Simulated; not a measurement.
# Ga2O3: symmetry broken, then relaxed, part 3 of 4

This session takes Ga2O3 and sets out to relax the cell and break the symmetry and see whether a relaxation comes back.

DFT PBE, scalar-relativistic, plane waves, PAW. Earlier steps stand in the parts before.

## (4) Changing settings: occupations.method tetrahedron, chi_scale 0.0, width left out

File input.yaml:

```yaml
crystal:
  lattice:
    - [1.4075619356, -4.6925418789, 0.0]
    - [1.4075619356, 4.6925418789, 0.0]
    - [0.0, 0.0, 7.3141486132]
  atoms:
    - { symbol: Ga, position: [0.2473387136, 0.7526612864, 0.75] }
    - { symbol: Ga, position: [0.7526612864, 0.2473387136, 0.25] }
    - { symbol: Ga, position: [0.0, 0.0, 0.0] }
    - { symbol: Ga, position: [0.0, 0.0, 0.5] }
    - { symbol: O, position: [0.3636667701, 0.6363332299, 0.4246293813] }
    - { symbol: O, position: [0.6363332299, 0.3636667701, 0.5753706187] }
    - { symbol: O, position: [0.6363332299, 0.3636667701, 0.9246293813] }
    - { symbol: O, position: [0.3636667701, 0.6363332299, 0.0753706187] }
    - { symbol: O, position: [0.1079686947, 0.8920313053, 0.25] }
    - { symbol: O, position: [0.8920313053, 0.1079686947, 0.75] }
basis:
  ecutwfc: 420
kpoints:
  mp_grid: { grid: [10, 10, 4] }
hamiltonian:
  xc: pbe
scf:
  occupations: { method: tetrahedron }
  initial_density: { chi_scale: 0.0 }
output:
  forces: true
  eigenvalues: true
  stress: true
```

On the command line:

```bash
> dft run input.yaml --threads 2 --pin off --max-ram 5120MiB --backend cpu --events-out ev --progress --plain --runs-dir out
```

The program printed, shortened:

```text
Warning: output.forces, output.stress, relax.cell or npt_langevin: where a Kohn–Sham band that disperses or a degenerate level is filled in part under the method tetrahedron, the forces or the stress that this run publishes need not agree with its energy (scf.occupations.method in the [...]
Warning: RAYON_NUM_THREADS=2 ignored (pool sized by the plan → 2); use --threads N
[...]
Pseudopotentials: kind: paw
Pseudopotential: Ga, paw, valence charge 13, recommended cutoff 420 eV (normal), Ga.paw
Pseudopotential: O, paw, valence charge 6, recommended cutoff 420 eV (normal), O.paw
[...]
  atom   2  Ga    -0.00000000     0.00014739    -0.00000000
  atom   3  Ga     0.00000000     0.00000000     0.00000000
  atom   4  Ga     0.00000000     0.00000000    -0.00000000
  atom   5  O     -0.00000000    -0.00009117    -0.00060452
  atom   6  O      0.00000000     0.00009117     0.00060452
  atom   7  O      0.00000000     0.00009117    -0.00060452
  atom   8  O     -0.00000000    -0.00009117     0.00060452
[...]
--- Stress (GPa, compression-positive) ---
       -0.006150      -0.000000      -0.000000
       -0.000000      -0.021541      -0.000000
       -0.000000      -0.000000      -0.012014
  P = ⅓ Tr σ = -0.0132 GPa (-0.132 kbar)
--- Band table (eV; the first three rows and the last of 93) ---
[...]
```

Run time: 13 s. Hardware: 2 threads of Arm Neoverse V2, shared host; peak memory 0.6 GiB.

| run | ending | energy change | pressure (GPa) | gap (eV) | force (eV/Å) | cycles | time |
| --- | --- | --- | --- | --- | --- | --- | --- |
| step 3 | converged | 0 | 0.0 | 1.23 | 0.00 | - | 1.7 min |
| variant | converged | 0.0 meV/atom (σ→0) | 0.0 | 1.23 | 0.00 | 10 | 13 s |

The changed input (smearing and start) leaves the energy the same to the digits printed.

## (5) Zero of the scan

File input.yaml:

```yaml
crystal:
  lattice:
    - [1.4075619356, -4.6925418789, 0.0]
    - [1.4075619356, 4.6925418789, 0.0]
    - [0.0, 0.0, 7.3141486132]
  atoms:
    - { symbol: Ga, position: [0.2473387136, 0.7526612864, 0.75] }
    - { symbol: Ga, position: [0.7526612864, 0.2473387136, 0.25] }
    - { symbol: Ga, position: [0.0, 0.0, 0.0] }
    - { symbol: Ga, position: [0.0, 0.0, 0.5] }
    - { symbol: O, position: [0.3636667701, 0.6363332299, 0.4246293813] }
    - { symbol: O, position: [0.6363332299, 0.3636667701, 0.5753706187] }
    - { symbol: O, position: [0.6363332299, 0.3636667701, 0.9246293813] }
    - { symbol: O, position: [0.3636667701, 0.6363332299, 0.0753706187] }
    - { symbol: O, position: [0.1079686947, 0.8920313053, 0.25] }
    - { symbol: O, position: [0.8920313053, 0.1079686947, 0.75] }
basis:
  ecutwfc: 420
kpoints:
  mp_grid: { grid: [10, 10, 4] }
hamiltonian:
  xc: pbe
scf:
  occupations: { method: gaussian, width: 0.05 }
output:
  forces: true
  stress: true
  eigenvalues: true
```

On the command line:

```bash
> dft run input.yaml --threads 2 --pin off --max-ram 5120MiB --backend cpu --events-out ev --progress --plain --runs-dir out
```

The program printed:

```text
Warning: RAYON_NUM_THREADS=2 ignored (pool sized by the plan → 2); use --threads N
[... 9 set-up lines as earlier in the session ...]
Crystal: 10 atoms, lattice volume = 96.621 Å³
Basis set: ecut = 420 eV, 1895 PW (Γ), exchange–correlation on 72×72×100 points (8 copies of the dense FFT grid, shifted against one another)
Bands: 54, of which v1, the nominal top of the filled ones, is band 44 counted from 1 (43 counted from 0)
[... 2 set-up lines as earlier in the session ...]
k-points: 93 of 400
[... 8 set-up lines as earlier in the session ...]
SCF iter   1: F=—  HF=-18537.277489 eV  |F-HF|=—  |Δ(HF+E_count)|=         —  Δρ=2.27e-3  dr2=2.77e-3  ethr=1.77e-3  ⟨swp⟩=6.2  Hψ=17969  notcnv=0  defer=46
preconditioner: auto → Resta (q_TF=auto, 2.686 Å⁻¹)  ε∞=5.1  [insulator: Δε(μ)=1.243 eV  Ē_g=17.502 eV  σ=0.050 eV  W_gap=1.00  n_scr=30 (ndim 8)  ℏωp=35.4 eV  f_vac=0.001  D(μ)=0.00/eV (n_scr^D=0)  ε∞_Penn≈5.1]
SCF iter   2: F=—  HF=-18537.277644 eV  |F-HF|=—  |Δ(HF+E_count)|=   1.56e-4  Δρ=1.24e-3  dr2=7.79e-4  ethr=3.15e-6  ⟨swp⟩=2.0  Hψ=9146  notcnv=0  defer=185
SCF iter   3: F=—  HF=-18537.278026 eV  |F-HF|=—  |Δ(HF+E_count)|=   3.82e-4  Δρ=2.18e-4  dr2=5.52e-5  ethr=8.85e-7  ⟨swp⟩=3.0  Hψ=8627  notcnv=0  defer=22
automatic band count: iteration 3 solves 51 bands in place of 54: the levels show a gap, and the empty bands left out lie too high to hold charge; the band table lists the bands solved (type scf.n_extra_bands for more)
SCF iter   4: F=—  HF=-18537.278097 eV  |F-HF|=—  |Δ(HF+E_count)|=   7.08e-5  Δρ=9.30e-5  dr2=6.04e-6  ethr=6.27e-8  ⟨swp⟩=2.0  Hψ=8039  notcnv=0  defer=22
SCF iter   5: F=—  HF=-18537.278096 eV  |F-HF|=—  |Δ(HF+E_count)|=   5.99e-7  Δρ=2.69e-5  dr2=6.63e-7  ethr=6.86e-9  ⟨swp⟩=2.1  Hψ=8141  notcnv=0  defer=22
SCF iter   6: F=-18537.278096 eV  HF=-18537.278096 eV  |F-HF|=4.29e-8  |Δ(HF+E_count)|=   1.60e-7  Δρ=8.28e-6  dr2=5.70e-8  ethr=1.14e-10  ⟨swp⟩=8.6  Hψ=20335  notcnv=0
SCF 1 converged in 6 iterations: F = -18537.278096 eV  dr2 = 5.70e-8
SCF converged after 6 iterations
Free energy (F): -18537.278096 eV
Harris-Foulkes:  -18537.278096 eV  (|F-HF|=4.29e-8)
Internal energy: -18537.278096 eV  (E = F + TS)
E sigma→0 (E₀):  -18537.278096 eV
Fermi energy:    10.542512 eV
--- Per-component energies (eV) ---
  E_band       = 12.832055
  E_kinetic    = 1516.494282
  E_local      = -8230.255856  (includes V_loc(G=0)·N_el)
  E_nonlocal   = 2022.820973
  E_hartree    = 3712.106814
  E_xc         = -710.842181
  E_vxc        = -788.503377  (∫ρ·V_xc dr)
  E_paw        = -8946.415683  (= ΣΔE_a)
  E_vpaw       = -1931.958287  (= ΣTr[D̂ρ^β])
  E_aug_tail   = 0.014106  (compensation charges beyond the density's cutoff)
  E_ewald      = -7901.200552
  E_smearing   = -0.000000  (= −TS)
  E_closure    = 0.000000  (closes the sum)
  Σ components = -18537.278096   (vs F -18537.278096, Δ=0.00e0)
--- Forces (eV/Å), atoms counted from 1 ---
  atom   1  Ga     0.00000000    -0.00007520     0.00000000
  atom   2  Ga    -0.00000000     0.00007520    -0.00000000
  atom   3  Ga     0.00000000     0.00000000     0.00000000
  atom   4  Ga     0.00000000     0.00000000     0.00000000
  atom   5  O     -0.00000000    -0.00015245    -0.00064175
  atom   6  O      0.00000000     0.00015245     0.00064175
  atom   7  O      0.00000000     0.00015245    -0.00064175
  atom   8  O     -0.00000000    -0.00015245     0.00064175
  atom   9  O      0.00000000    -0.00095441    -0.00000000
  atom  10  O     -0.00000000     0.00095441     0.00000000
  max |Σ_I F_I| component: 1.08e-19 eV/Å
--- Stress (GPa, compression-positive) ---
       -0.005983      -0.000000      -0.000000
       -0.000000      -0.021538      -0.000000
       -0.000000      -0.000000      -0.012025
  P = ⅓ Tr σ = -0.0132 GPa (-0.132 kbar)
--- Band table (eV; the first three rows and the last of 93) ---
  k-point 0: bands = ["-9.4783", "-8.3276", "-8.2445", "-7.5909", "-7.4737", "-7.0071", "-3.9498", "-3.8937", "-3.8367", "-3.7671", "-3.7621", "-3.7528", "-3.7258", "-3.6842", "-3.6391", "-3.5723", "-3.4885", "-3.4625", "-3.3668", "-3.3426", "-3.2938", "-3.2707", "-3.1737", "-3.1627", "-3.1602", "-2.7154", "2.4358", "3.8527", "4.1305", "4.9276", "6.0208", "6.1429", "6.5695", "7.9568", "8.0152", "8.2099", "8.3275", "8.3700", "8.4930", "8.9892", "9.0517", "9.0896", "9.3774", "9.9015", "11.1569", "14.0582", "15.7473", "17.1905", "17.6444", "18.3600", "19.5750"]
  k-point 1: bands = ["-9.3868", "-8.7340", "-7.9070", "-7.6183", "-7.4053", "-7.0632", "-3.9450", "-3.9097", "-3.8052", "-3.7610", "-3.7572", "-3.7547", "-3.7195", "-3.6904", "-3.6746", "-3.6378", "-3.4489", "-3.4318", "-3.3628", "-3.3457", "-3.2815", "-3.2514", "-3.1721", "-3.1644", "-3.1210", "-2.7846", "2.4801", "3.1860", "4.8441", "5.0340", "5.4917", "6.6605", "7.1971", "7.3984", "8.0026", "8.0626", "8.2986", "8.3973", "8.7121", "8.9690", "9.0398", "9.0775", "9.1010", "9.3575", "11.8953", "13.8181", "15.7959", "17.1090", "17.6125", "18.5636", "19.4465"]
  k-point 2: bands = ["-9.1251", "-9.1251", "-7.7057", "-7.7057", "-7.2228", "-7.2228", "-3.9311", "-3.9311", "-3.7582", "-3.7582", "-3.7440", "-3.7440", "-3.7126", "-3.7126", "-3.7050", "-3.7050", "-3.4213", "-3.4213", "-3.3539", "-3.3539", "-3.2564", "-3.2564", "-3.1683", "-3.1683", "-2.9588", "-2.9588", "2.6933", "2.6933", "4.9908", "4.9908", "6.2133", "6.2133", "7.5507", "7.5507", "8.1103", "8.1103", "8.2388", "8.2388", "8.5174", "8.5174", "9.0624", "9.0624", "9.0910", "9.0910", "12.9935", "12.9935", "16.3148", "16.3148", "18.3151", "18.3151", "19.4389"]
  k-point 92: bands = ["-8.5335", "-8.5335", "-8.2763", "-8.2763", "-7.3911", "-7.3911", "-3.9290", "-3.9290", "-3.7695", "-3.7695", "-3.7591", "-3.7591", "-3.7109", "-3.7109", "-3.6979", "-3.6979", "-3.4221", "-3.4221", "-3.3528", "-3.3528", "-3.2752", "-3.2752", "-3.1699", "-3.1699", "-2.9243", "-2.9243", "3.0862", "3.0862", "4.8345", "4.8345", "6.1639", "6.1639", "7.4469", "7.4469", "7.7496", "7.7496", "8.2317", "8.2317", "8.9099", "8.9099", "9.1606", "9.1606", "9.2815", "9.2815", "14.1146", "14.1146", "15.4142", "15.4142", "16.7090", "16.7090", "20.6755"]
```

Wall time 9.9 s (2 threads of Arm Neoverse V2, shared host); peak memory 0.62 GiB.

The reference gives a free energy of -18537.2781 eV, pressure -0.01 GPa, largest force 0.001 eV/Å and gap on the mesh 1.23 eV.

## (6) The disturbance

All atoms moved at random, sigma 0.05 Å a component. Displacements in the unstrained cell, with the mean shift removed:

| atom | ux (Å) | uy (Å) | uz (Å) |
| --- | --- | --- | --- |
| Ga1 | -0.009 | 0.030 | -0.098 |
| Ga2 | -0.036 | 0.081 | 0.003 |
| Ga3 | 0.066 | 0.037 | -0.050 |
| Ga4 | 0.028 | -0.033 | 0.073 |
| O5 | 0.016 | -0.045 | 0.015 |
| O6 | -0.048 | -0.027 | -0.001 |
| O7 | -0.009 | -0.013 | 0.040 |
| O8 | 0.063 | 0.023 | 0.027 |
| O9 | -0.014 | -0.028 | 0.018 |
| O10 | -0.057 | -0.026 | -0.026 |

## (7) The disturbed cell, one point

File input.yaml:

```yaml
crystal:
  lattice:
    - [1.4075619356, -4.6925418789, 0.0]
    - [1.4075619356, 4.6925418789, 0.0]
    - [0.0, 0.0, 7.3141486132]
  atoms:
    - { symbol: Ga, position: [0.24083011, 0.752649819, 0.7365787115] }
    - { symbol: Ga, position: [0.73114307, 0.2431824378, 0.2503947223] }
    - { symbol: Ga, position: [0.0193345543, 0.027319866, -0.0068840488] }
    - { symbol: Ga, position: [0.0135631812, 0.0064753139, 0.5099656753] }
    - { symbol: O, position: [0.374175311, 0.6371458452, 0.4266477266] }
    - { symbol: O, position: [0.6221514653, 0.3436808734, 0.5752759257] }
    - { symbol: O, position: [0.6346357677, 0.3591989194, 0.9300659998] }
    - { symbol: O, position: [0.3834971577, 0.661074455, 0.079101304] }
    - { symbol: O, position: [0.1060096037, 0.8842019057, 0.2523992125] }
    - { symbol: O, position: [0.8746597791, 0.0850705645, 0.7464547712] }
basis:
  ecutwfc: 420
kpoints:
  mp_grid: { grid: [10, 10, 4] }
hamiltonian:
  xc: pbe
scf:
  occupations: { method: gaussian, width: 0.05 }
output:
  forces: true
  stress: true
  eigenvalues: true
```

On the command line:

```bash
> dft run input.yaml --threads 2 --pin off --max-ram 5120MiB --backend cpu --events-out ev --progress --plain --runs-dir out
```

The program printed, shortened:

```text
Warning: RAYON_NUM_THREADS=2 ignored (pool sized by the plan → 2); use --threads N
[...]
[... 4 set-up lines as earlier in the session ...]
[...]
Crystal: 10 atoms, lattice volume = 96.621 Å³
[...]
  atom   5  O     -0.04065870     0.04509678     0.45459830
  atom   6  O      0.39664384    -0.39499717     0.33115614
  atom   7  O      0.29335980     0.15723551    -0.59658665
  atom   8  O      0.03198644    -0.54388275    -0.39483598
[...]
--- Stress (GPa, compression-positive) ---
        2.651911      -2.041992      -0.044288
       -2.041992       1.895495      -2.548854
       -0.044288      -2.548854       0.528048
  P = ⅓ Tr σ = 1.6918 GPa (16.918 kbar)
--- Band table (eV; the first three rows and the last of 204) ---
[...]
```

It took 38 s on 2 threads of Arm Neoverse V2, shared host; peak memory 0.93 GiB.

[end of part 3 of 4]
